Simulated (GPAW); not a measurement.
# Sn3Te (Pm-3m) in GPAW: further runs

The runs below take Sn3Te through band structure, equation of state, with PBEsol, LDA, PBE.

Everything below comes from runs of GPAW 26.7.0. Logs are shortened: lines on timing, memory, paths and dates and some standing lists are left out, and cuts for length are marked. The log counts tension as positive stress, the text compression.

**1. The structure**

It takes space group Pm-3m (No. 221, cubic). Conventional cell: a = 4.866 Å, b = 4.866 Å, c = 4.866 Å, α = 90.00°, β = 90.00°, γ = 90.00°. Te (site symmetry m-3m) has 12 Sn at 3.44 Å as nearest neighbours. Around Sn (site symmetry 4/mmm) lie 4 Te at 3.44 Å and 8 Sn at 3.44 Å.

The cell comes from a database or a generator and needn't be the stable form of this composition.

**2. Band structure, PBEsol**

run.py reads:

```python
from ase import Atoms
from ase.dft.bandgap import bandgap
from ase.io import write
from ase.units import GPa
from gpaw import GPAW, PW, setup_paths

setup_paths.insert(0, '.')

atoms = Atoms(['Te', 'Sn', 'Sn', 'Sn'],
              cell=[[4.865622, 0.0, 0.0],
                    [0.0, 4.865622, 0.0],
                    [0.0, 0.0, 4.865622]],
              scaled_positions=[[0.0, 0.0, 0.0],
                                [0.0, 0.5, 0.5],
                                [0.5, 0.0, 0.5],
                                [0.5, 0.5, 0.0]],
              pbc=True)

calc = GPAW(mode=PW(600),
            xc='PBEsol',
            kpts={'size': (6, 6, 6), 'gamma': True},
            occupations={'name': 'fermi-dirac', 'width': 0.05},
            nbands=38,
            convergence={'density': 1e-05, 'energy': 1e-05},
            maxiter=150,
            txt='gpaw.txt')
atoms.calc = calc
energy = atoms.get_potential_energy()
forces = atoms.get_forces()
stress = atoms.get_stress()
calc.write('gs.gpw')
write('result.traj', atoms)
print(f'Energy: {energy:.6f} eV')
print('Forces (eV/A):')
print(forces.round(4))
print('Stress (GPa):', (stress / GPa).round(3))
print('Fermi level:', round(calc.get_fermi_level(), 4), 'eV')
print(f'Gap: {bandgap(calc)[0]:.4f} eV, direct: {bandgap(calc, direct=True)[0]:.4f} eV')

path = atoms.cell.bandpath('GXMGRX,MR', npoints=100, eps=1e-4)
bs_calc = calc.fixed_density(kpts=path, symmetry='off', nbands=60,
                             convergence={'bands': 'CBM+6.0', 'eigenstates': 1e-6}, txt='bands.txt')
bs = bs_calc.band_structure()
bs.write('bs.json')
print(f'Gap on the path: {bandgap(bs_calc)[0]:.4f} eV')
```

Potentials or basis: PAW data sets generated in the run's folder for this functional, pw.

Launch:

```bash
gpaw-setup -f PBEsol Sn Te
OMP_NUM_THREADS=1 python run.py
```

gpaw.txt:

```text
__  _  _
 | _ |_)|_||  |
 |__||  | ||/\| - 26.7.0

Input parameters:
  mode=PW(ecut=600.0),
  convergence={'density': 1e-05, 'energy': 1e-05},
  kpts=MonkhorstPack(size=(6, 6, 6), gamma=True),
  maxiter=150,
  nbands=38,
  occupations=Occupations(name='fermi-dirac', width=0.05),
  xc=XC(name='PBEsol')

Diagonalizing LCAO Hamiltonian
Converting LCAO to pw mode
    .-----------.
   /|           |
  / |           |
 *  |           |
 |  |           |
 |Sn|           |
 |  .--Sn-------.
 | /           /
 |/     Sn    /
 Te----------*

Atoms  # Å, Bohr magnetons
|   | symbol |        x |        y |        z |    initial magnetic moments |
|---|--------|----------|----------|----------|-----------------------------|
| 0 |     Te | 0.000000 | 0.000000 | 0.000000 | ( 0.0000,  0.0000,  0.0000) |
| 1 |     Sn | 0.000000 | 2.432811 | 2.432811 | ( 0.0000,  0.0000,  0.0000) |
| 2 |     Sn | 2.432811 | 0.000000 | 2.432811 | ( 0.0000,  0.0000,  0.0000) |
| 3 |     Sn | 2.432811 | 2.432811 | 0.000000 | ( 0.0000,  0.0000,  0.0000) |

Unit cell  # Å
| periodic |        x |        y |        z |  lengths |    angles |
|----------|----------|----------|----------|----------|-----------|
|      yes | 4.865622 | 0.000000 | 0.000000 | 4.865622 | 90.000000 |
|      yes | 0.000000 | 4.865622 | 0.000000 | 4.865622 | 90.000000 |
|      yes | 0.000000 | 0.000000 | 4.865622 | 4.865622 | 90.000000 |

Number of symmetries: 48
Symmetry operations  # r_c * U_cc + t_c -> r_c
|    | kind |            matrix            |
|----|------|------------------------------|
|  0 |  E   |  1, 0, 0,  0, 1, 0,  0, 0, 1 |
|  1 |  σ   |  1, 0, 0,  0, 1, 0,  0, 0,-1 |
|  2 |  σ   |  1, 0, 0,  0, 0, 1,  0, 1, 0 |
|  3 |  C4  |  1, 0, 0,  0, 0, 1,  0,-1, 0 |
|  4 |  C4  |  1, 0, 0,  0, 0,-1,  0, 1, 0 |
|  5 |  σ   |  1, 0, 0,  0, 0,-1,  0,-1, 0 |
|  6 |  σ   |  1, 0, 0,  0,-1, 0,  0, 0, 1 |
|  7 |  C2  |  1, 0, 0,  0,-1, 0,  0, 0,-1 |
|  8 |  σ   |  0, 1, 0,  1, 0, 0,  0, 0, 1 |
|  9 |  C2  |  0, 1, 0,  1, 0, 0,  0, 0,-1 |
| 10 |  C3  |  0, 1, 0,  0, 0, 1,  1, 0, 0 |
| 11 |  S6  |  0, 1, 0,  0, 0, 1, -1, 0, 0 |
| 12 |  S6  |  0, 1, 0,  0, 0,-1,  1, 0, 0 |
| 13 |  C3  |  0, 1, 0,  0, 0,-1, -1, 0, 0 |
| 14 |  C4  |  0, 1, 0, -1, 0, 0,  0, 0, 1 |
| 15 |  S4  |  0, 1, 0, -1, 0, 0,  0, 0,-1 |
| 16 |  C3  |  0, 0, 1,  1, 0, 0,  0, 1, 0 |
| 17 |  S6  |  0, 0, 1,  1, 0, 0,  0,-1, 0 |
| 18 |  σ   |  0, 0, 1,  0, 1, 0,  1, 0, 0 |
| 19 |  C4  |  0, 0, 1,  0, 1, 0, -1, 0, 0 |
| 20 |  C2  |  0, 0, 1,  0,-1, 0,  1, 0, 0 |
| 21 |  S4  |  0, 0, 1,  0,-1, 0, -1, 0, 0 |
| 22 |  S6  |  0, 0, 1, -1, 0, 0,  0, 1, 0 |
| 23 |  C3  |  0, 0, 1, -1, 0, 0,  0,-1, 0 |
| 24 |  S6  |  0, 0,-1,  1, 0, 0,  0, 1, 0 |
| 25 |  C3  |  0, 0,-1,  1, 0, 0,  0,-1, 0 |
| 26 |  C4  |  0, 0,-1,  0, 1, 0,  1, 0, 0 |
| 27 |  σ   |  0, 0,-1,  0, 1, 0, -1, 0, 0 |
| 28 |  S4  |  0, 0,-1,  0,-1, 0,  1, 0, 0 |
| 29 |  C2  |  0, 0,-1,  0,-1, 0, -1, 0, 0 |
| 30 |  C3  |  0, 0,-1, -1, 0, 0,  0, 1, 0 |
| 31 |  S6  |  0, 0,-1, -1, 0, 0,  0,-1, 0 |
| 32 |  C4  |  0,-1, 0,  1, 0, 0,  0, 0, 1 |
| 33 |  S4  |  0,-1, 0,  1, 0, 0,  0, 0,-1 |
| 34 |  S6  |  0,-1, 0,  0, 0, 1,  1, 0, 0 |
| 35 |  C3  |  0,-1, 0,  0, 0, 1, -1, 0, 0 |
| 36 |  C3  |  0,-1, 0,  0, 0,-1,  1, 0, 0 |
| 37 |  S6  |  0,-1, 0,  0, 0,-1, -1, 0, 0 |
| 38 |  σ   |  0,-1, 0, -1, 0, 0,  0, 0, 1 |
| 39 |  C2  |  0,-1, 0, -1, 0, 0,  0, 0,-1 |
| 40 |  σ   | -1, 0, 0,  0, 1, 0,  0, 0, 1 |
| 41 |  C2  | -1, 0, 0,  0, 1, 0,  0, 0,-1 |
| 42 |  C2  | -1, 0, 0,  0, 0, 1,  0, 1, 0 |
| 43 |  S4  | -1, 0, 0,  0, 0, 1,  0,-1, 0 |
| 44 |  S4  | -1, 0, 0,  0, 0,-1,  0, 1, 0 |
| 45 |  C2  | -1, 0, 0,  0, 0,-1,  0,-1, 0 |
| 46 |  C2  | -1, 0, 0,  0,-1, 0,  0, 0, 1 |
| 47 |  i   | -1, 0, 0,  0,-1, 0,  0, 0,-1 |

BZ-sampling:
  Number of BZ points: 216
  Number of IBZ points: 20

  Monkhorst-Pack size: [6, 6, 6]
  Monkhorst-Pack shift: [0.08333333333333333, 0.08333333333333333, 0.08333333333333333]

K-points  # in reciprocal-cell coordinates
|     |                                coordinates |     weight |
|-----|--------------------------------------------|------------|
|   0 | (  0.00000000,   0.00000000,   0.00000000) | 0.00462963 |
|   1 | (  0.16666667,   0.00000000,   0.00000000) | 0.02777778 |
|   2 | (  0.16666667,   0.16666667,   0.00000000) | 0.05555556 |
|   3 | (  0.16666667,   0.16666667,   0.16666667) | 0.03703704 |
|   4 | (  0.33333333,   0.00000000,   0.00000000) | 0.02777778 |
|   5 | (  0.33333333,   0.16666667,   0.00000000) | 0.11111111 |
|   6 | (  0.33333333,   0.16666667,   0.16666667) | 0.11111111 |
|   7 | (  0.33333333,   0.33333333,   0.00000000) | 0.05555556 |
|   8 | (  0.33333333,   0.33333333,   0.16666667) | 0.11111111 |
|   9 | (  0.33333333,   0.33333333,   0.33333333) | 0.03703704 |
| ... |                                            |            |
|  19 | (  0.50000000,   0.50000000,   0.50000000) | 0.00462963 |

Plane wave coefficients: 3887
Cutoff: 600.0 eV

Spin-components: 1 (collinear spins)
Bands:           38
Projectors:      23
Spin-degeneracy: 2
Datatype:        complex128

Parallelization:
  kpt:    1
  domain: 1
  band:   1

Density:
  Valence electrons: 48.0
  Components: 1
  Grid points: [28 28 28]
  Charge: 0.0  # |e|

Potential:
  Grid points: [28 28 28]

species:
  Te:
    name:    Tellurium
    Z:       52.0
    valence: 6
    core:    46
    charge:  0.0  # [|e|]
    compensation charges:
      type: gauss
      rc: 0.36  # [Å]
      lmax: 2
    cutoffs:
      filter: 2.09  # [Å]
      core: 3.17  # [Å]
    projectors
    | kind |    occ | energy [eV] | rcut [Å] |
    |------|--------|-------------|----------|
    |   5s |  2.000 |     -15.132 |    1.180 |
    |   5p |  4.000 |      -5.970 |    1.196 |
    |    s |        |      12.080 |    1.180 |
    |    p |        |      21.241 |    1.196 |
    |    d |        |       0.000 |    1.238 |

    Using partial waves for Te as LCAO basis

  Sn:
    name:    Tin
    Z:       50.0
    valence: 14
    core:    36
    charge:  0.0  # [|e|]
    compensation charges:
      type: gauss
      rc: 0.38  # [Å]
      lmax: 2
    cutoffs:
      filter: 2.23  # [Å]
      core: 2.35  # [Å]
    projectors
    | kind |    occ | energy [eV] | rcut [Å] |
    |------|--------|-------------|----------|
    |   5s |  2.000 |     -10.584 |    1.201 |
    |   5p |  2.000 |      -3.711 |    1.270 |
    |   4d | 10.000 |     -25.798 |    1.185 |
    |    s |        |      16.628 |    1.201 |
    |    p |        |      23.501 |    1.270 |
    |    d |        |       1.413 |    1.185 |

    Using partial waves for Sn as LCAO basis

Reference energy: -688519.618615  # eV

eigensolver:
[... 26 lines left out ...]
convergence criteria:
- Maximum integral of absolute [dens]ity change: 1e-05 electrons / valence electron
- Maximum [total energy] change in last 3 cyles: 1e-05 eV / valence electron
- Maximum integral of absolute [eigenst]ate change: 4e-08 eV^2 / valence electron
maximum number of iterations: 150

SCF iterations
|iter     | |      energy | eigst |  dens |
|---------|-|-------------|-------|-------|
|iter:   1| |  -16.682667 | +0.21 |       |
|iter:   2| |  -16.773534 | -1.75 | -1.72 |
|iter:   3| |  -16.750874 | -2.43 | -1.73 |
|iter:   4| |  -16.730292 | -2.98 | -2.08 |
|iter:   5| |  -16.724361 | -4.32 | -2.41 |
|iter:   6| |  -16.724149 | -4.99 | -2.87 |
|iter:   7| |  -16.724160c| -5.59 | -3.35 |
|iter:   8| |  -16.724162c| -7.22 | -4.46 |
|iter:   9| |  -16.724162c| -7.50c| -4.84 |
|iter:  10| |  -16.724162c| -8.41c| -5.86c|

Converged in 10 steps
Energy contributions relative to reference atoms: (reference = -688519.618615)

Energy contributions:
  Kinetic:          11.385796
  Coulomb:         -12.518485
  Zero:              0.095315
  External:          0.000000
  Xc:              -15.674693
  Entropy:          -0.024191
  Spinorbit:         0.000000
  ----------------------------
  Free energy:     -16.736258
  Extrapolated:    -16.724162

dipole moment: (-37.373816, -37.373816, -37.373816)  # |e|*Ang

Fermi level: 6.791
Eigenvalues  # (at kpt = [0.000, 0.000, 0.000])
| band index |      eig [eV] | occ [0-2] |
|------------|---------------|-----------|
|          0 |       -14.738 |     2.000 |
|        ... |               |           |
|         14 |       -14.546 |     2.000 |
|         15 |        -5.550 |     2.000 |
|         16 |        -1.218 |     2.000 |
|         17 |         1.750 |     2.000 |
|         18 |         1.750 |     2.000 |
|         19 |         2.599 |     2.000 |
[... 8 lines left out ...]
|         28 |        11.327 |     0.000 |
|         29 |        11.590 |     0.000 |
|        ... |               |           |
|         37 |        17.540 |     0.000 |

No gap
No difference between direct/indirect transitions

Forces  # eV/Ang
|        x |        y |        z |
|----------|----------|----------|
| -0.00000 |  0.00000 | -0.00000 |  # Te   0
| -0.00000 |  0.00000 |  0.00000 |  # Sn   1
|  0.00000 | -0.00000 | -0.00000 |  # Sn   2
| -0.00000 | -0.00000 | -0.00000 |  # Sn   3

Stress tensor  # eV/Ang^3
|        x |        y |        z |
|----------|----------|----------|
| 0.016208 | 0.000000 | 0.000000 |
| 0.000000 | 0.016208 | 0.000000 |
| 0.000000 | 0.000000 | 0.016208 |

# Writing to gs.gpw (mode='')
```

It took 3.9 min on 1 thread of AMD EPYC 7R43 (Zen 3), shared host; peak memory 0.72 GiB.

Results:

* Free energy: -16.7363 eV
* Pressure: -2.6 GPa
* Band gap along the path: none (metal or under the smearing width)

Levels at the corners of the path, in eV from the Fermi level:
```
point  band 19  band 20  band 21  band 22  band 23  band 24  band 25  band 26  band 27  band 28
    Γ    -5.04    -4.19    -4.19    -4.19     0.41     0.41     0.41     1.92     1.92     1.92
    X    -4.70    -3.08    -3.08    -1.73    -1.73    -1.50    -0.35     1.86     2.09     2.36
    M    -7.59    -2.26    -1.92    -1.92    -1.91    -0.70    -0.10    -0.10     0.11     3.43
    Γ    -5.04    -4.19    -4.19    -4.19     0.41     0.41     0.41     1.92     1.92     1.92
    R    -6.78    -5.18    -5.18    -5.18    -4.32     2.84     2.84     2.84     5.36     5.36
    X    -4.70    -3.08    -3.08    -1.73    -1.73    -1.50    -0.35     1.86     2.09     2.36
    M    -7.59    -2.26    -1.92    -1.92    -1.91    -0.70    -0.10    -0.10     0.11     3.43
    R    -6.78    -5.18    -5.18    -5.18    -4.32     2.84     2.84     2.84     5.36     5.36
```

Caveat: spin-orbit coupling is left out, which moves the levels of the heavy elements.

**3. Band structure, LDA**

Changes to run.py since step 2:

```diff
@@ -4,5 +4,3 @@
 from ase.units import GPa
-from gpaw import GPAW, PW, setup_paths
-
-setup_paths.insert(0, '.')
+from gpaw import GPAW, PW
 
@@ -19,3 +17,3 @@
 calc = GPAW(mode=PW(600),
-            xc='PBEsol',
+            xc='LDA',
             kpts={'size': (6, 6, 6), 'gamma': True},
```

Potentials or basis: the program's PAW data sets (release 1.2.1) made for this functional, pw.

Launch:

```bash
OMP_NUM_THREADS=1 python run.py
```

Run time: 4 min. Hardware: 1 thread of AMD EPYC 7R43 (Zen 3), shared host; peak memory 0.72 GiB.

It converged, with:

```
Free energy             : -17.6637 eV
Pressure                : -3.7 GPa
Band gap along the path : none (metal or under the smearing width)
```

Levels at the corners of the path, in eV from the Fermi level:
| point | band 19 | band 20 | band 21 | band 22 | band 23 | band 24 | band 25 | band 26 | band 27 | band 28 |
| --- | --- | --- | --- | --- | --- | --- | --- | --- | --- | --- |
| Γ | -5.16 | -4.16 | -4.16 | -4.16 | 0.40 | 0.40 | 0.40 | 1.87 | 1.87 | 1.87 |
| X | -4.83 | -3.06 | -3.06 | -1.71 | -1.71 | -1.48 | -0.32 | 1.81 | 2.01 | 2.33 |
| M | -7.64 | -2.24 | -1.95 | -1.95 | -1.91 | -0.74 | -0.09 | -0.09 | 0.13 | 3.38 |
| Γ | -5.16 | -4.16 | -4.16 | -4.16 | 0.40 | 0.40 | 0.40 | 1.87 | 1.87 | 1.87 |
| R | -6.87 | -5.14 | -5.14 | -5.14 | -4.28 | 2.79 | 2.79 | 2.79 | 5.26 | 5.26 |
| X | -4.83 | -3.06 | -3.06 | -1.71 | -1.71 | -1.48 | -0.32 | 1.81 | 2.01 | 2.33 |
| M | -7.64 | -2.24 | -1.95 | -1.95 | -1.91 | -0.74 | -0.09 | -0.09 | 0.13 | 3.38 |
| R | -6.87 | -5.14 | -5.14 | -5.14 | -4.28 | 2.79 | 2.79 | 2.79 | 5.26 | 5.26 |

Caveat: spin-orbit coupling is left out, which moves the levels of the heavy elements.

**4. Equation of state, LDA**

run.py reads:

```python
from ase import Atoms
from ase.eos import EquationOfState
from ase.io import Trajectory
from ase.units import GPa
from gpaw import GPAW, PW

atoms = Atoms(['Te', 'Sn', 'Sn', 'Sn'],
              cell=[[4.865622, 0.0, 0.0],
                    [0.0, 4.865622, 0.0],
                    [0.0, 0.0, 4.865622]],
              scaled_positions=[[0.0, 0.0, 0.0],
                                [0.0, 0.5, 0.5],
                                [0.5, 0.0, 0.5],
                                [0.5, 0.5, 0.0]],
              pbc=True)

traj = Trajectory('eos.traj', 'w')
volumes, energies = [], []
for x in [0.94, 0.96, 0.98, 1.0, 1.02, 1.04, 1.06]:
    a = atoms.copy()
    a.set_cell(atoms.cell * x**(1 / 3), scale_atoms=True)
    calc = GPAW(mode=PW(600),
                xc='LDA',
                kpts={'size': (6, 6, 6), 'gamma': True},
                occupations={'name': 'fermi-dirac', 'width': 0.05},
                nbands=38,
                convergence={'density': 1e-05, 'energy': 1e-05},
                maxiter=150,
                txt=f'eos-{x:.2f}.txt')
    a.calc = calc
    energies.append(a.get_potential_energy(force_consistent=True))
    volumes.append(a.get_volume())
    p = -a.get_stress()[:3].mean() / GPa
    calc.write(f'eos-{x:.2f}.gpw')
    traj.write(a)
    print(f'{x:.2f} {volumes[-1]:10.4f} A^3 {energies[-1]:14.6f} eV {p:9.3f} GPa', flush=True)

v0, e0, B = EquationOfState(volumes, energies, eos='birchmurnaghan').fit()
print(f'V0 = {v0:.4f} A^3, E0 = {e0:.6f} eV, B0 = {B / GPa:.2f} GPa')
```

Launch:

```bash
OMP_NUM_THREADS=1 python run.py
```

Wall time 4.9 min (1 thread of AMD EPYC 7R43 (Zen 3), shared host); peak memory 0.38 GiB.

The run converged. Its results:

```yaml
Equilibrium_volume: "26.56 Å³/atom (rough: see the caveat)"
Bulk_modulus: 54 GPa (rough)
```

Energy against volume, from the lowest point:
| volume (Å³/atom) | energy (meV/atom) |
| --- | --- |
| 27.070 | 0.00 |
| 27.646 | 5.40 |
| 28.222 | 14.19 |
| 28.798 | 26.03 |
| 29.373 | 40.59 |
| 29.949 | 57.58 |
| 30.525 | 76.73 |

Caveat: the minimum lies near or beyond the end of the volumes run.

(Part 1 of 2 ends here.)
